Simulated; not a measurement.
**C5H3AlF6O4: single points with varied inputs**

Aim: run C5H3AlF6O4 under a spread of inputs, and see what each costs and gives.

Method: the settings change from run to run; program: unnamed code, Gaussian basis.

## 1. The geometry

The structure was relaxed beforehand with PBE0-D4 in a triple-zeta def2 set.

SMILES `[OH][Al-]1([OH])[O]C(C(F)(F)F)=CC(C(F)(F)F)=[O+]1`, 19 atoms, charge 0, spin multiplicity 1.

Atoms are counted from 1 here; the program's logs count them from 0.

Bond lengths: O1–Al2 1.691 Å, O1–H17 0.954 Å, Al2–O3 1.689 Å, Al2–O4 1.841 Å, Al2–O16 1.841 Å, O3–H18 0.953 Å, O4–C5 1.258 Å, C5–C6 1.535 Å, C5–C10 1.389 Å, C6–F7 1.331 Å, C6–F8 1.331 Å, C6–F9 1.327 Å, C10–C11 1.389 Å, C10–H19 1.077 Å, C11–C12 1.535 Å, C11–O16 1.258 Å, C12–F13 1.331 Å, C12–F14 1.331 Å and more. Angles: Al2–O1–H17 123.7°, O1–Al2–O3 120.7°, O1–Al2–O4 107.3°, O1–Al2–O16 107.3°, O3–Al2–O4 112.5°, O3–Al2–O16 112.5°, O4–Al2–O16 92.8°, Al2–O3–H18 127.2°, Al2–O4–C5 127.0°, O4–C5–C6 113.7°, O4–C5–C10 126.4°, C6–C5–C10 119.8°, C5–C6–F7 109.5°, C5–C6–F8 111.9°, C5–C6–F9 110.1°, F7–C6–F8 108.3°, F7–C6–F9 108.6°, F8–C6–F9 108.4° and more.

## 2. PBEsol/cc-pVTZ

Options: atoms shaken by 0.15 Å, finite nuclei, D3(BJ) dispersion.

The input, in.yaml:

```yaml
crystal:
  periodic: [false, false, false]
  atoms:
    - {symbol: O, position_ang: [-1.168105, -1.475828, 2.163041]}
    - {symbol: Al, position_ang: [-0.055399, -0.370723, 1.994614]}
    - {symbol: O, position_ang: [1.382556, -0.170109, 3.196612]}
    - {symbol: O, position_ang: [-0.481642, 0.855352, 1.079187]}
    - {symbol: C, position_ang: [-1.043423, 1.240898, 0.135754]}
    - {symbol: C, position_ang: [-1.213946, 2.654993, -0.376839]}
    - {symbol: F, position_ang: [-0.555695, 3.223420, 0.027989]}
    - {symbol: F, position_ang: [-1.139717, 2.667158, -1.823444]}
    - {symbol: F, position_ang: [-2.246615, 2.681160, 0.089742]}
    - {symbol: C, position_ang: [-0.292894, 0.361807, -1.215879]}
    - {symbol: C, position_ang: [0.526035, -0.832547, -0.944138]}
    - {symbol: C, position_ang: [0.809266, -1.942927, -1.871972]}
    - {symbol: F, position_ang: [2.105849, -1.727134, -1.712372]}
    - {symbol: F, position_ang: [0.803011, -1.411290, -3.241933]}
    - {symbol: F, position_ang: [0.459147, -2.946412, -1.718382]}
    - {symbol: O, position_ang: [0.755524, -1.349441, 0.299854]}
    - {symbol: H, position_ang: [-1.245761, -1.864929, 3.360522]}
    - {symbol: H, position_ang: [2.539507, 0.375235, 2.685449]}
    - {symbol: H, position_ang: [-0.404716, 0.629215, -1.801824]}
basis:
  gaussian: {orbitals: cc-pVTZ, nuclear_model: gaussian}
hamiltonian: {xc: {name: PBEsol}, dispersion: d3bj}
```

Started as:

```bash
dft run in.yaml --threads 11 --pin off --events-out ev --progress --plain --max-ram 166912MiB --backend cuda --devices 0, --max-vram 75GiB
```

What it wrote:

```text
Functional definition: PBEsol
  name "PBEsol"
  cite "Perdew et al., Phys. Rev. Lett. 100, 136406 (2008) doi:10.1103/PhysRevLett.100.136406"
  cite "Perdew, Burke & Ernzerhof, Phys. Rev. Lett. 77, 3865 (1996) doi:10.1103/PhysRevLett.77.3865"
  parent pbesol
  exchange = pbesol_x
  correlation = pbesol_c
2817 factors; their error is unknown
mean field evaluation 1: about -36129.9838 eV, gradient 1.4e2 eV
mean field evaluation 2: about -35948.6068 eV, gradient 2.8e2 eV
mean field evaluation 4: about -36112.5252 eV, gradient 1.1e2 eV
mean field evaluation 8: about -36164.7297 eV, gradient 5.3e-1 eV
mean field evaluation 16: about -36164.0371 eV, gradient 1.1e1 eV
mean field -36164.73000963 eV, -1329.0293145196 hartree, gradient 1.4e-5 eV, S^2 0.000000; 1 other end points of the search recorded, 0 dependent functions left out
reference -36164.73006123 eV, -1329.0293164157 hartree; 66, 66 occupied and 460, 460 virtual orbitals, 2817 factors
Total energy: -36164.95886878 eV, -1329.0377249381 hartree
```

Wall time 2.2 s (1 × H100 with 11 threads of AMD EPYC 7R13, shared host).

## 3. RPA/6-31G

The input, in.yaml:

```yaml
crystal:
  periodic: [false, false, false]
  atoms:
    - {symbol: O, position_ang: [-1.199577, -1.444400, 2.466420]}
    - {symbol: Al, position_ang: [0.168127, -0.602170, 1.939237]}
    - {symbol: O, position_ang: [1.474893, -0.341621, 2.977213]}
    - {symbol: O, position_ang: [-0.417731, 0.950407, 1.141980]}
    - {symbol: C, position_ang: [-0.551107, 1.164829, -0.090473]}
    - {symbol: C, position_ang: [-1.168921, 2.531271, -0.416508]}
    - {symbol: F, position_ang: [-0.367981, 3.498075, 0.024677]}
    - {symbol: F, position_ang: [-1.341781, 2.698044, -1.725890]}
    - {symbol: F, position_ang: [-2.347662, 2.652166, 0.180558]}
    - {symbol: C, position_ang: [-0.178216, 0.311818, -1.120794]}
    - {symbol: C, position_ang: [0.436683, -0.895797, -0.817751]}
    - {symbol: C, position_ang: [0.915732, -1.813832, -1.950395]}
    - {symbol: F, position_ang: [2.240155, -1.932375, -1.896462]}
    - {symbol: F, position_ang: [0.588360, -1.335628, -3.148877]}
    - {symbol: F, position_ang: [0.376790, -3.019043, -1.818584]}
    - {symbol: O, position_ang: [0.681054, -1.341419, 0.333057]}
    - {symbol: H, position_ang: [-1.295898, -1.799539, 3.346599]}
    - {symbol: H, position_ang: [2.285575, 0.118400, 2.779510]}
    - {symbol: H, position_ang: [-0.340294, 0.596313, -2.147018]}
basis:
  gaussian: {orbitals: 6-31G}
hamiltonian: {xc: {name: PBE}}
correlation: {method: rpa}
```

Started as:

```bash
dft run in.yaml --threads 11 --pin off --events-out ev --progress --plain --max-ram 166912MiB --backend cpu
```

What it wrote, cut to the lines that bear on the results:

```text
Functional definition: PBE
  name "PBE"
  cite "Perdew, Burke & Ernzerhof, Phys. Rev. Lett. 77, 3865 (1996) doi:10.1103/PhysRevLett.77.3865"
  parent pbe
[...]
1621 factors; integrals over basis functions are off by at most 2.8e-4 eV
[...]
mean field -36281.97994098 eV, -1333.3381700218 hartree, gradient 5.7e-6 eV, S^2 0.000000; 0 other end points of the search recorded, 0 dependent functions left out
20 core orbitals not correlated: weight in the atoms' cores, before any rotation towards them, 1.000 or more for the frozen orbitals, at most 0.000 for the correlated occupied ones
reference -36156.18736403 eV, -1328.7153780841 hartree; 46, 46 occupied and 88, 88 virtual orbitals, 1621 factors
Total energy: -36222.05078512 eV, -1331.1358141654 hartree
```

Run time: 2.2 s. Hardware: 11 threads of AMD EPYC 7R13, shared host.

## 4. wB97/def2-TZVPD

Set apart from the defaults: charge -1, multiplicity 2, coordinates scaled by 1.05, high accuracy, the search for lower states set to light.

The input, in.yaml:

```yaml
crystal:
  periodic: [false, false, false]
  atoms:
    - {symbol: O, position_ang: [-1.259556, -1.516620, 2.589741]}
    - {symbol: Al, position_ang: [0.176533, -0.632279, 2.036199]}
    - {symbol: O, position_ang: [1.548637, -0.358702, 3.126074]}
    - {symbol: O, position_ang: [-0.438617, 0.997927, 1.199079]}
    - {symbol: C, position_ang: [-0.578663, 1.223071, -0.094996]}
    - {symbol: C, position_ang: [-1.227367, 2.657834, -0.437333]}
    - {symbol: F, position_ang: [-0.386380, 3.672979, 0.025911]}
    - {symbol: F, position_ang: [-1.408870, 2.832946, -1.812184]}
    - {symbol: F, position_ang: [-2.465045, 2.784774, 0.189586]}
    - {symbol: C, position_ang: [-0.187127, 0.327408, -1.176833]}
    - {symbol: C, position_ang: [0.458517, -0.940587, -0.858639]}
    - {symbol: C, position_ang: [0.961518, -1.904524, -2.047915]}
    - {symbol: F, position_ang: [2.352163, -2.028993, -1.991286]}
    - {symbol: F, position_ang: [0.617778, -1.402409, -3.306321]}
    - {symbol: F, position_ang: [0.395630, -3.169995, -1.909513]}
    - {symbol: O, position_ang: [0.715107, -1.408490, 0.349710]}
    - {symbol: H, position_ang: [-1.360693, -1.889516, 3.513929]}
    - {symbol: H, position_ang: [2.399853, 0.124320, 2.918486]}
    - {symbol: H, position_ang: [-0.357308, 0.626129, -2.254368]}
basis:
  gaussian: {orbitals: def2-TZVPD}
total_charge: -1
magnetization: {spin_polarized: true, initial_magnetization: 1}
hamiltonian: {xc: {name: wB97}}
accuracy: high
scf: {lower_state_search: light}
output: {forces: true}
```

Started as:

```bash
dft run in.yaml --threads 11 --pin off --events-out ev --progress --plain --max-ram 166912MiB --backend cuda --devices 0, --max-vram 75GiB
```

What it wrote, cut to the lines that bear on the results:

```text
Functional definition: wB97
  name "wB97"
  cite "Chai & Head-Gordon, J. Chem. Phys. 128, 084106 (2008) doi:10.1063/1.2834918"
  cite "Becke, J. Chem. Phys. 107, 8554 (1997) doi:10.1063/1.475007"
[...]
  # The coefficients of nought are those of the uniform gas.
[...]
      + integral(e_c_pw_opposite_spin*poly(b97_u_opposite, 1, cos1, cos2, cos3, cos4))
10683 factors; integrals over basis functions are off by at most 5.7e-8 eV
1869 factors; integrals over basis functions are off by at most 3.1e-9 eV
[...]
mean field -36335.47280343 eV, -1335.3039964581 hartree, gradient 6.9e-8 eV, S^2 0.820338; 0 other end points of the search recorded, 0 dependent functions left out
[...]
reference -36335.47280115 eV, -1335.3039963741 hartree; 67, 66 occupied and 588, 589 virtual orbitals, 10683 factors
Total energy: -36335.47280115 eV, -1335.3039963741 hartree
[...]
Atom 9 at    -0.187127     0.327408    -1.176833 Å, force     0.332573    -0.268353     1.212126 eV/Å
Atom 10 at     0.458517    -0.940587    -0.858639 Å, force    -0.487470     0.832746    -1.938292 eV/Å
Atom 11 at     0.961518    -1.904524    -2.047915 Å, force    -0.789368     1.450141     1.671787 eV/Å
Atom 12 at     2.352163    -2.028993    -1.991286 Å, force    -1.816702    -0.319896    -0.542781 eV/Å
Atom 13 at     0.617778    -1.402409    -3.306321 Å, force     0.693373    -1.057106     1.575427 eV/Å
Atom 14 at     0.395630    -3.169995    -1.909513 Å, force     1.136863     1.444676    -0.651311 eV/Å
Atom 15 at     0.715107    -1.408490     0.349710 Å, force    -0.263436     0.458533     0.829768 eV/Å
Atom 16 at    -1.360693    -1.889516     3.513929 Å, force     0.367863     0.878777    -2.000614 eV/Å
Atom 17 at     2.399853     0.124320     2.918486 Å, force    -2.033590    -1.044257     0.186330 eV/Å
Atom 18 at    -0.357308     0.626129    -2.254368 Å, force     0.248508    -0.431284     1.559594 eV/Å
Dipole moment:     0.163981     0.197250    -0.333493 e Å
```

Run time: 21 s. Hardware: 1 × H100 with 11 threads of AMD EPYC 7R13, shared host; peak host memory 3.7 GiB.

Largest force 2.350 eV/Å, ⟨S²⟩ 0.820.

## 5. B97/cc-pVTZ

This run has a point charge of -1.00 e beside it.

The input, in.yaml:

```yaml
crystal:
  periodic: [false, false, false]
  atoms:
    - {symbol: O, position_ang: [-1.199577, -1.444400, 2.466420]}
    - {symbol: Al, position_ang: [0.168127, -0.602170, 1.939237]}
    - {symbol: O, position_ang: [1.474893, -0.341621, 2.977213]}
    - {symbol: O, position_ang: [-0.417731, 0.950407, 1.141980]}
    - {symbol: C, position_ang: [-0.551107, 1.164829, -0.090473]}
    - {symbol: C, position_ang: [-1.168921, 2.531271, -0.416508]}
    - {symbol: F, position_ang: [-0.367981, 3.498075, 0.024677]}
    - {symbol: F, position_ang: [-1.341781, 2.698044, -1.725890]}
    - {symbol: F, position_ang: [-2.347662, 2.652166, 0.180558]}
    - {symbol: C, position_ang: [-0.178216, 0.311818, -1.120794]}
    - {symbol: C, position_ang: [0.436683, -0.895797, -0.817751]}
    - {symbol: C, position_ang: [0.915732, -1.813832, -1.950395]}
    - {symbol: F, position_ang: [2.240155, -1.932375, -1.896462]}
    - {symbol: F, position_ang: [0.588360, -1.335628, -3.148877]}
    - {symbol: F, position_ang: [0.376790, -3.019043, -1.818584]}
    - {symbol: O, position_ang: [0.681054, -1.341419, 0.333057]}
    - {symbol: H, position_ang: [-1.295898, -1.799539, 3.346599]}
    - {symbol: H, position_ang: [2.285575, 0.118400, 2.779510]}
    - {symbol: H, position_ang: [-0.340294, 0.596313, -2.147018]}
basis:
  gaussian: {orbitals: cc-pVTZ, point_charges: [{charge: -1.00, position_ang: [6.286, 0.537, 0.754]}]}
hamiltonian: {xc: {name: B97}}
output: {forces: true}
```

Launched as before.

What it wrote, cut to the lines that bear on the results:

```text
Functional definition: B97
  name "B97"
  cite "Becke, J. Chem. Phys. 107, 8554 (1997) doi:10.1063/1.475007"
[...]
      + integral(e_c_pw_opposite_spin*poly(b97_u_opposite, cos0, cos1, cos2))
2829 factors; their error is unknown
[...]
mean field -36326.21522263 eV, -1334.9637866385 hartree, gradient 4.4e-5 eV, S^2 0.000000; 0 other end points of the search recorded, 0 dependent functions left out
[...]
reference -36326.21525515 eV, -1334.9637878335 hartree; 66, 66 occupied and 460, 460 virtual orbitals, 2829 factors
Total energy: -36326.21525515 eV, -1334.9637878335 hartree
Atom 0 at    -1.199577    -1.444400     2.466420 Å, force    -0.569923    -0.301703     0.170952 eV/Å
Atom 1 at     0.168127    -0.602170     1.939237 Å, force     0.600718     0.150126     0.080588 eV/Å
Atom 2 at     1.474893    -0.341621     2.977213 Å, force    -0.067199     0.001300     0.310081 eV/Å
[...]
Atom 9 at    -0.178216     0.311818    -1.120794 Å, force    -0.154509     0.181751    -0.222357 eV/Å
Atom 10 at     0.436683    -0.895797    -0.817751 Å, force     0.112526    -0.098396    -0.019817 eV/Å
Atom 11 at     0.915732    -1.813832    -1.950395 Å, force     0.498516     0.160549     0.206313 eV/Å
Atom 12 at     2.240155    -1.932375    -1.896462 Å, force     0.124280    -0.039876    -0.017065 eV/Å
Atom 13 at     0.588360    -1.335628    -3.148877 Å, force    -0.187567     0.139462    -0.511586 eV/Å
Atom 14 at     0.376790    -3.019043    -1.818584 Å, force    -0.283289    -0.515109     0.011706 eV/Å
Atom 15 at     0.681054    -1.341419     0.333057 Å, force    -0.011517    -0.245970     0.021808 eV/Å
Atom 16 at    -1.295898    -1.799539     3.346599 Å, force     0.043149     0.008625     0.001291 eV/Å
Atom 17 at     2.285575     0.118400     2.779510 Å, force     0.236140     0.005984    -0.087730 eV/Å
Atom 18 at    -0.340294     0.596313    -2.147018 Å, force     0.034352    -0.000121     0.025876 eV/Å
Dipole moment:     0.400546     0.198638    -0.321217 e Å
```

It took 2.9 s on 1 × H100 with 11 threads of AMD EPYC 7R13, shared host.

Largest force 0.667 eV/Å, dipole 2.64 D.

## 6. r2SCANh/cc-pVDZ

Set apart from the defaults: unrestricted orbitals, high accuracy.

in.yaml, as its differences from that of step 5:

```diff
@@ -23,4 +23,6 @@
 basis:
-  gaussian: {orbitals: cc-pVTZ, point_charges: [{charge: -1.00, position_ang: [6.286, 0.537, 0.754]}]}
-hamiltonian: {xc: {name: B97}}
+  gaussian: {orbitals: cc-pVDZ}
+magnetization: {spin_polarized: true, initial_magnetization: 0}
+hamiltonian: {xc: {name: r2SCANh}}
+accuracy: high
 output: {forces: true}
```

Started as:

```bash
dft run in.yaml --threads 11 --pin off --events-out ev --progress --plain --max-ram 166912MiB --backend cpu
```

What it wrote, cut to the lines that bear on the results:

```text
Functional definition: r2SCANh
  name "r2SCANh"
  cite "Bursch, Neugebauer, Ehlert & Grimme, J. Chem. Phys. 156, 134105 (2022) doi:10.1063/5.0086040"
  cite "Furness, Kaplan, Ning, Perdew & Sun, J. Phys. Chem. Lett. 11, 8208 (2020) doi:10.1021/acs.jpclett.0c02405"
  cite "Furness, Kaplan, Ning, Perdew & Sun, J. Phys. Chem. Lett. 11, 9248 (2020) doi:10.1021/acs.jpclett.0c03077"
  parent r2scan
[...]
5644 factors; integrals over basis functions are off by at most 3.0e-8 eV
[...]
mean field -36311.42484720 eV, -1334.4202503669 hartree, gradient 3.3e-8 eV, S^2 0.000000; 0 other end points of the search recorded, 0 dependent functions left out
[...]
reference -36311.42485091 eV, -1334.4202505031 hartree; 66, 66 occupied and 177, 177 virtual orbitals, 5644 factors
Total energy: -36311.42485091 eV, -1334.4202505031 hartree
[...]
Atom 9 at    -0.178216     0.311818    -1.120794 Å, force    -0.024868     0.026577    -0.109428 eV/Å
Atom 10 at     0.436683    -0.895797    -0.817751 Å, force     0.048167    -0.123103    -0.674110 eV/Å
Atom 11 at     0.915732    -1.813832    -1.950395 Å, force    -0.119889     0.223764     0.318366 eV/Å
Atom 12 at     2.240155    -1.932375    -1.896462 Å, force     0.312099    -0.035922     0.034800 eV/Å
Atom 13 at     0.588360    -1.335628    -3.148877 Å, force    -0.102088     0.162785    -0.328869 eV/Å
Atom 14 at     0.376790    -3.019043    -1.818584 Å, force    -0.120721    -0.295890     0.055145 eV/Å
Atom 15 at     0.681054    -1.341419     0.333057 Å, force     0.282454    -0.458760     0.150849 eV/Å
Atom 16 at    -1.295898    -1.799539     3.346599 Å, force    -0.039789    -0.104823     0.243806 eV/Å
Atom 17 at     2.285575     0.118400     2.779510 Å, force     0.224564     0.121397    -0.037962 eV/Å
Atom 18 at    -0.340294     0.596313    -2.147018 Å, force    -0.041582     0.075358    -0.269959 eV/Å
Dipole moment:     0.182958     0.205353    -0.330703 e Å
```

Wall time 26 s (11 threads of AMD EPYC 7R13, shared host); peak memory 3.8 GiB.

Largest force 0.702 eV/Å, dipole 2.07 D, ⟨S²⟩ 0.000.

## 7. PBEsol/def2-mTZVPP

Options: finite nuclei, high accuracy.

in.yaml, as its differences from that of step 6:

```diff
@@ -23,5 +23,4 @@
 basis:
-  gaussian: {orbitals: cc-pVDZ}
-magnetization: {spin_polarized: true, initial_magnetization: 0}
-hamiltonian: {xc: {name: r2SCANh}}
+  gaussian: {orbitals: def2-mTZVPP, nuclear_model: gaussian}
+hamiltonian: {xc: {name: PBEsol}}
 accuracy: high
```

Started as:

```bash
dft run in.yaml --threads 11 --pin off --events-out ev --progress --plain --max-ram 166912MiB --backend cuda --devices 0, --max-vram 75GiB
```

What it wrote, cut to the lines that bear on the results:

```text
Functional definition: PBEsol
  name "PBEsol"
  cite "Perdew et al., Phys. Rev. Lett. 100, 136406 (2008) doi:10.1103/PhysRevLett.100.136406"
  cite "Perdew, Burke & Ernzerhof, Phys. Rev. Lett. 77, 3865 (1996) doi:10.1103/PhysRevLett.77.3865"
  parent pbesol
[...]
7623 factors; integrals over basis functions are off by at most 1.7e-7 eV
[...]
mean field -36195.81365760 eV, -1330.1716175133 hartree, gradient 5.9e-8 eV, S^2 0.000000; 0 other end points of the search recorded, 0 dependent functions left out
[...]
reference -36195.81366262 eV, -1330.1716176975 hartree; 66, 66 occupied and 306, 306 virtual orbitals, 7623 factors
Total energy: -36195.81366262 eV, -1330.1716176975 hartree
Atom 0 at    -1.199577    -1.444400     2.466420 Å, force    -0.229039     0.072639    -0.520494 eV/Å
Atom 1 at     0.168127    -0.602170     1.939237 Å, force     0.071718     0.087114    -0.149031 eV/Å
[...]
Atom 9 at    -0.178216     0.311818    -1.120794 Å, force     0.010249    -0.040462     0.127934 eV/Å
Atom 10 at     0.436683    -0.895797    -0.817751 Å, force    -0.076117     0.121761    -0.724052 eV/Å
Atom 11 at     0.915732    -1.813832    -1.950395 Å, force    -0.168883     0.329330     0.353387 eV/Å
Atom 12 at     2.240155    -1.932375    -1.896462 Å, force     0.746031    -0.072300     0.051081 eV/Å
Atom 13 at     0.588360    -1.335628    -3.148877 Å, force    -0.202786     0.304419    -0.657720 eV/Å
Atom 14 at     0.376790    -3.019043    -1.818584 Å, force    -0.303390    -0.684467     0.099769 eV/Å
Atom 15 at     0.681054    -1.341419     0.333057 Å, force     0.220012    -0.456579     0.758568 eV/Å
Atom 16 at    -1.295898    -1.799539     3.346599 Å, force    -0.089398    -0.269502     0.645005 eV/Å
Atom 17 at     2.285575     0.118400     2.779510 Å, force     0.600543     0.338405    -0.139979 eV/Å
Atom 18 at    -0.340294     0.596313    -2.147018 Å, force    -0.069109     0.121953    -0.439307 eV/Å
Dipole moment:     0.160385     0.183539    -0.299813 e Å
```

Wall time 6 s (1 × H100 with 11 threads of AMD EPYC 7R13, shared host); peak host memory 1.8 GiB.

Largest force 0.912 eV/Å, dipole 1.86 D.

## 8. SPW92/x2c-TZVPPall

This run has atoms shaken by 0.03 Å, density fitting with cc-pVTZ-jkfit.

The input, in.yaml:

```yaml
crystal:
  periodic: [false, false, false]
  atoms:
    - {symbol: O, position_ang: [-1.229217, -1.471112, 2.411196]}
    - {symbol: Al, position_ang: [0.196577, -0.622608, 1.899918]}
    - {symbol: O, position_ang: [1.537031, -0.404811, 2.960162]}
    - {symbol: O, position_ang: [-0.440597, 0.935386, 1.104524]}
    - {symbol: C, position_ang: [-0.514312, 1.151214, -0.068375]}
    - {symbol: C, position_ang: [-1.215514, 2.459757, -0.409746]}
    - {symbol: F, position_ang: [-0.350907, 3.494651, 0.024575]}
    - {symbol: F, position_ang: [-1.347212, 2.750769, -1.700895]}
    - {symbol: F, position_ang: [-2.324982, 2.603429, 0.165815]}
    - {symbol: C, position_ang: [-0.175165, 0.289383, -1.193857]}
    - {symbol: C, position_ang: [0.480458, -0.931668, -0.801957]}
    - {symbol: C, position_ang: [0.869904, -1.813186, -1.948983]}
    - {symbol: F, position_ang: [2.344484, -1.965593, -1.890718]}
    - {symbol: F, position_ang: [0.583677, -1.375743, -3.133907]}
    - {symbol: F, position_ang: [0.405097, -3.029075, -1.831937]}
    - {symbol: O, position_ang: [0.679377, -1.298580, 0.315058]}
    - {symbol: H, position_ang: [-1.297374, -1.864013, 3.325959]}
    - {symbol: H, position_ang: [2.271865, 0.132117, 2.764695]}
    - {symbol: H, position_ang: [-0.380868, 0.634936, -2.139339]}
basis:
  gaussian: {orbitals: x2c-TZVPPall, fitting: {mean_field: cc-pVTZ-jkfit}}
hamiltonian: {xc: {name: SPW92}}
output: {forces: true}
```

The command is unchanged.

What it wrote, cut to the lines that bear on the results:

```text
Functional definition: SPW92
  name "SPW92"
  cite "Dirac, Proc. Camb. Phil. Soc. 26, 376 (1930) doi:10.1017/S0305004100016108"
  cite "Slater, Phys. Rev. 81, 385 (1951) doi:10.1103/PhysRev.81.385"
  cite "Perdew & Wang, Phys. Rev. B 45, 13244 (1992) doi:10.1103/PhysRevB.45.13244"
[...]
1396 factors; integrals over basis functions are off by at most 8.4e-1 eV
[...]
mean field -36135.73628357 eV, -1327.9638147394 hartree, gradient 6.1e-5 eV, S^2 0.000000; 0 other end points of the search recorded, 0 dependent functions left out
[...]
reference -36135.73633206 eV, -1327.9638165214 hartree; 66, 66 occupied and 483, 483 virtual orbitals, 1396 factors
Total energy: -36135.73633206 eV, -1327.9638165214 hartree
Relativity: scalar
Atom 0 at    -1.229217    -1.471112     2.411196 Å, force     0.905478     0.052664     0.880250 eV/Å
[...]
Atom 9 at    -0.175165     0.289383    -1.193857 Å, force     1.089400    -0.658577     5.398003 eV/Å
Atom 10 at     0.480458    -0.931668    -0.801957 Å, force    -2.235742     3.628140    -5.768027 eV/Å
Atom 11 at     0.869904    -1.813186    -1.948983 Å, force     3.598607    -1.446028     0.284503 eV/Å
Atom 12 at     2.344484    -1.965593    -1.890718 Å, force    -2.782952     0.545476    -0.075885 eV/Å
Atom 13 at     0.583677    -1.375743    -3.133907 Å, force    -0.151473     0.674490    -0.481839 eV/Å
Atom 14 at     0.405097    -3.029075    -1.831937 Å, force    -0.315840    -0.470312     0.300740 eV/Å
Atom 15 at     0.679377    -1.298580     0.315058 Å, force     1.125446    -1.922101     4.181394 eV/Å
Atom 16 at    -1.297374    -1.864013     3.325959 Å, force     0.138387     0.581780    -1.309774 eV/Å
Atom 17 at     2.271865     0.132117     2.764695 Å, force     1.633028     1.145111    -0.372136 eV/Å
Atom 18 at    -0.380868     0.634936    -2.139339 Å, force    -0.278108     0.518132    -2.401262 eV/Å
Dipole moment:    -0.093511     0.115610    -0.184157 e Å
```

It took 2.5 s on 1 × H100 with 11 threads of AMD EPYC 7R13, shared host.

Largest force 7.172 eV/Å, dipole 1.14 D.

(Part 1 of 2 ends here.)
